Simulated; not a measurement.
**YbPd: what the sphere radii change**

How much do the results for YbPd depend on the sphere radii?

Computed with an electronic-structure code (DFT, LDA, all-electron LAPW, scalar-relativistic, unless a step's input says otherwise).

1 further run of the same task is left out (it didn't finish).

### 1 The structure to begin with

The structure is cubic, space group Pm-3m (No. 221). The conventional cell has a = 3.453 Å, b = 3.453 Å, c = 3.453 Å, α = 90.00°, β = 90.00°, γ = 90.00°. Around Yb (site symmetry m-3m) lie 8 Pd at 2.99 Å. Pd (site symmetry m-3m) is surrounded by 8 Yb at 2.99 Å.

As a file:

```xyz
2
Lattice="3.4528 0.0000 0.0000 0.0000 3.4528 0.0000 0.0000 0.0000 3.4528" Properties=species:S:1:pos:R:3 pbc="T T T"
Yb    1.7264    1.7264    1.7264
Pd    0.0000    0.0000    0.0000
```

The cell is one relaxed in the Materials Project, used as it stands.

Atoms are numbered in the order of the input: Yb1, Pd2.

### 2 With all sphere radii typed as 0.897 Å

File input.yaml:

```yaml
crystal:
  lattice:
    - [3.45284, 0.0, 0.0]
    - [0.0, 3.45284, 0.0]
    - [0.0, 0.0, 3.45284]
  atoms:
    - { symbol: Yb, position: [0.5, 0.5, 0.5] }
    - { symbol: Pd, position: [0.0, 0.0, 0.0] }
kpoints:
  mp_grid: { grid: [12, 12, 12] }
scf:
  occupations: { method: fermi_dirac, width: 0.03 }
hamiltonian:
  xc: lda
  pseudopotentials:
    kind: all_electron
    lapw: { basis_error: 0.0005, muffin_tin_radii: { Pd: 0.897, Yb: 0.897 } }
output:
  forces: true
  stress: true
  eigenvalues: true
```

Run with:

```bash
$ dft run input.yaml --threads 1 --pin off --max-ram 3072MiB --backend cpu --events-out ev --progress --plain --runs-dir out
```

Log (excerpt; [...] marks lines left out):

```text
LAPW: plane waves up to 15.529 Å⁻¹, error target 5.0e-4 eV per atom; small_component_spin mean_spin; Pd in spheres of 0.897 Å, 36 of its electrons in bands, Dirac shells []; Yb in spheres of 0.897 Å, 42 of its electrons in bands, Dirac shells []
[...]
Pseudopotentials: kind: all_electron
Pseudopotential: Yb, LAPW, valence charge 42, Koelling and Harmon's equation, gaussian nucleus
Pseudopotential: Pd, LAPW, valence charge 36, Koelling and Harmon's equation, gaussian nucleus
Functional definition: SPW92
[...]
Crystal: 2 atoms, lattice volume = 41.165 Å³
Basis set: ecut = 918.8352610596094 eV, 2553 PW (Γ), exchange–correlation at level 2
Bands: 47, of which v1, the nominal top of the filled ones, is band 39 counted from 1 (38 counted from 0)
Symmetry: 48 space group operations
Space group: Pm-3m (ITA 221), of the structure as read, at distance tolerance 3.5e-5 Å
k-points: 84 of 1728
[...]
SCF iter   1: F=—  HF=-519492.795859 eV  |F-HF|=—  |Δ(HF+E_count)|=         —  Δρ=1.86e-1  dr2=1.58e1  ethr=2.02e-2  ⟨swp⟩=2.0  Hψ=24375  notcnv=0
[...]
SCF iter  14: F=-519489.067637 eV  HF=-519489.067637 eV  |F-HF|=2.87e-8  |Δ(HF+E_count)|=   2.82e-8  Δρ=6.00e-6  dr2=1.63e-8  ethr=2.30e-10  ⟨swp⟩=2.0  Hψ=11227  notcnv=0
[...]
SCF converged after 14 iterations
Free energy (F): -519489.067637 eV
[...]
E sigma→0 (E₀):  -519489.057759 eV
Entropy (-TS):   -0.019756 eV (-9.878 meV/atom)
Fermi energy:    17.869550 eV
[...]
--- Forces (eV/Å), atoms counted from 1 ---
  atom   1  Yb     0.00000000    -0.00000000     0.00000000
  atom   2  Pd     0.00000000     0.00000000     0.00000000
[...]
--- Stress (GPa, compression-positive) ---
       -5.346549       0.000000       0.000000
        0.000000      -5.346549       0.000000
        0.000000       0.000000      -5.346549
  P = ⅓ Tr σ = -5.3465 GPa (-53.465 kbar)
--- Band table (eV; the first three rows and the last of 84) ---
[...]
```

It took 3.9 min on 1 thread, shared host.

This run gives: pressure -5.35 GPa; no gap.

### 3 With all sphere radii typed as 1.076 Å

Changes to input.yaml since step 2:

```diff
@@ -16,3 +16,3 @@
     kind: all_electron
-    lapw: { basis_error: 0.0005, muffin_tin_radii: { Pd: 0.897, Yb: 0.897 } }
+    lapw: { basis_error: 0.0005, muffin_tin_radii: { Pd: 1.076, Yb: 1.076 } }
 output:
```

Run with:

```bash
$ dft run input.yaml --threads 1 --pin off --max-ram 3072MiB --backend cpu --events-out ev --progress --plain --runs-dir out
```

Log (excerpt; [...] marks lines left out):

```text
LAPW: plane waves up to 12.558 Å⁻¹, error target 5.0e-4 eV per atom; small_component_spin mean_spin; Pd in spheres of 1.076 Å, 36 of its electrons in bands, Dirac shells []; Yb in spheres of 1.076 Å, 42 of its electrons in bands, Dirac shells []
[...]
[... 4 set-up lines as earlier in the session ...]
[...]
Crystal: 2 atoms, lattice volume = 41.165 Å³
Basis set: ecut = 600.8717154697368 eV, 1357 PW (Γ), exchange–correlation at level 2
Bands: 47, of which v1, the nominal top of the filled ones, is band 39 counted from 1 (38 counted from 0)
[... 2 set-up lines as earlier in the session ...]
k-points: 84 of 1728
[...]
SCF iter   1: F=—  HF=-519492.795911 eV  |F-HF|=—  |Δ(HF+E_count)|=         —  Δρ=1.41e-1  dr2=9.32e0  ethr=1.19e-2  ⟨swp⟩=2.0  Hψ=24253  notcnv=0
[...]
SCF iter  14: F=-519489.067657 eV  HF=-519489.067657 eV  |F-HF|=1.53e-8  |Δ(HF+E_count)|=   2.63e-7  Δρ=8.40e-6  dr2=2.82e-8  ethr=8.32e-10  ⟨swp⟩=2.0  Hψ=11278  notcnv=0
[...]
SCF converged after 14 iterations
Free energy (F): -519489.067657 eV
[...]
E sigma→0 (E₀):  -519489.057777 eV
Entropy (-TS):   -0.019758 eV (-9.879 meV/atom)
Fermi energy:    17.869658 eV
[...]
--- Forces (eV/Å), atoms counted from 1 ---
  atom   1  Yb    -0.00000000     0.00000000     0.00000000
  atom   2  Pd     0.00000000    -0.00000000    -0.00000000
[...]
--- Stress (GPa, compression-positive) ---
       -5.347344      -0.000000       0.000000
       -0.000000      -5.347344       0.000000
        0.000000       0.000000      -5.347344
  P = ⅓ Tr σ = -5.3473 GPa (-53.473 kbar)
--- Band table (eV; the first three rows and the last of 84) ---
[...]
```

Run time: 2.1 min. Hardware: 1 thread, shared host.

This run gives: pressure -5.35 GPa; no gap.

### 4 With all sphere radii typed as 1.256 Å

Changes to input.yaml since step 3:

```diff
@@ -16,3 +16,3 @@
     kind: all_electron
-    lapw: { basis_error: 0.0005, muffin_tin_radii: { Pd: 1.076, Yb: 1.076 } }
+    lapw: { basis_error: 0.0005, muffin_tin_radii: { Pd: 1.256, Yb: 1.256 } }
 output:
```

Run with:

```bash
$ dft run input.yaml --threads 1 --pin off --max-ram 3072MiB --backend cpu --events-out ev --progress --plain --runs-dir out
```

Log (excerpt; [...] marks lines left out):

```text
LAPW: plane waves up to 10.596 Å⁻¹, error target 5.0e-4 eV per atom; small_component_spin mean_spin; Pd in spheres of 1.256 Å, 34 of its electrons in bands, Dirac shells []; Yb in spheres of 1.256 Å, 42 of its electrons in bands, Dirac shells []
[...]
[... 2 set-up lines as earlier in the session ...]
Pseudopotential: Pd, LAPW, valence charge 34, Koelling and Harmon's equation, gaussian nucleus
[... 1 set-up line as earlier in the session ...]
[...]
Crystal: 2 atoms, lattice volume = 41.165 Å³
Basis set: ecut = 427.77901702744333 eV, 799 PW (Γ), exchange–correlation at level 2
Bands: 46, of which v1, the nominal top of the filled ones, is band 38 counted from 1 (37 counted from 0)
[... 2 set-up lines as earlier in the session ...]
k-points: 84 of 1728
[...]
SCF iter   1: F=—  HF=-519492.795971 eV  |F-HF|=—  |Δ(HF+E_count)|=         —  Δρ=1.03e-1  dr2=4.79e0  ethr=6.30e-3  ⟨swp⟩=2.0  Hψ=23104  notcnv=0
[...]
SCF iter  16: F=-519489.067729 eV  HF=-519489.067729 eV  |F-HF|=4.58e-8  |Δ(HF+E_count)|=   3.29e-8  Δρ=3.30e-6  dr2=7.79e-9  ethr=1.05e-10  ⟨swp⟩=2.0  Hψ=11192  notcnv=0
[...]
SCF converged after 16 iterations
Free energy (F): -519489.067729 eV
[...]
E sigma→0 (E₀):  -519489.057848 eV
Entropy (-TS):   -0.019760 eV (-9.880 meV/atom)
Fermi energy:    17.869675 eV
[...]
--- Forces (eV/Å), atoms counted from 1 ---
  atom   1  Yb     0.00000000     0.00000000    -0.00000000
  atom   2  Pd     0.00000000     0.00000000     0.00000000
[...]
--- Stress (GPa, compression-positive) ---
       -5.347431      -0.000000       0.000000
       -0.000000      -5.347431       0.000000
        0.000000       0.000000      -5.347431
  P = ⅓ Tr σ = -5.3474 GPa (-53.474 kbar)
--- Band table (eV; the first three rows and the last of 84) ---
[...]
```

Wall time 87 s (1 thread, shared host).

This run gives: pressure -5.35 GPa; no gap.

### 5 All runs together

| sphere radius (Å) | energy from the first row (meV/atom) | pressure (GPa) | SCF cycles, all passes | time |
| --- | --- | --- | --- | --- |
| all sphere radii typed as 0.897 Å | 0.00 | -5.35 | 14 | 3.9 min |
| all sphere radii typed as 1.076 Å | -0.01 | -5.35 | 14 | 2.1 min |
| all sphere radii typed as 1.256 Å | -0.04 | -5.35 | 16 | 87 s |

Energies are those extrapolated to zero smearing.

### 6 Results

| quantity | value |
| --- | --- |
| largest change of energy from «all sphere radii typed as 0.897 Å» (zero smearing) | 0.0 meV/atom (all sphere radii typed as 1.256 Å) |
| pressure, in all runs (LAPW) | -5.35 GPa |

What this shows: Across the runs the energy spans 0.0 meV/atom. A complete basis would give the same answer for any radius, so the spread shows part of the basis error. The pressure spans under 0.01 GPa (LAPW). No U acts on the open f shell, so these are results of the method and may differ from the real material's. Spin-orbit coupling is left out, though the cell holds Yb; in elements this heavy it can shift bands and gaps by tenths of an eV.
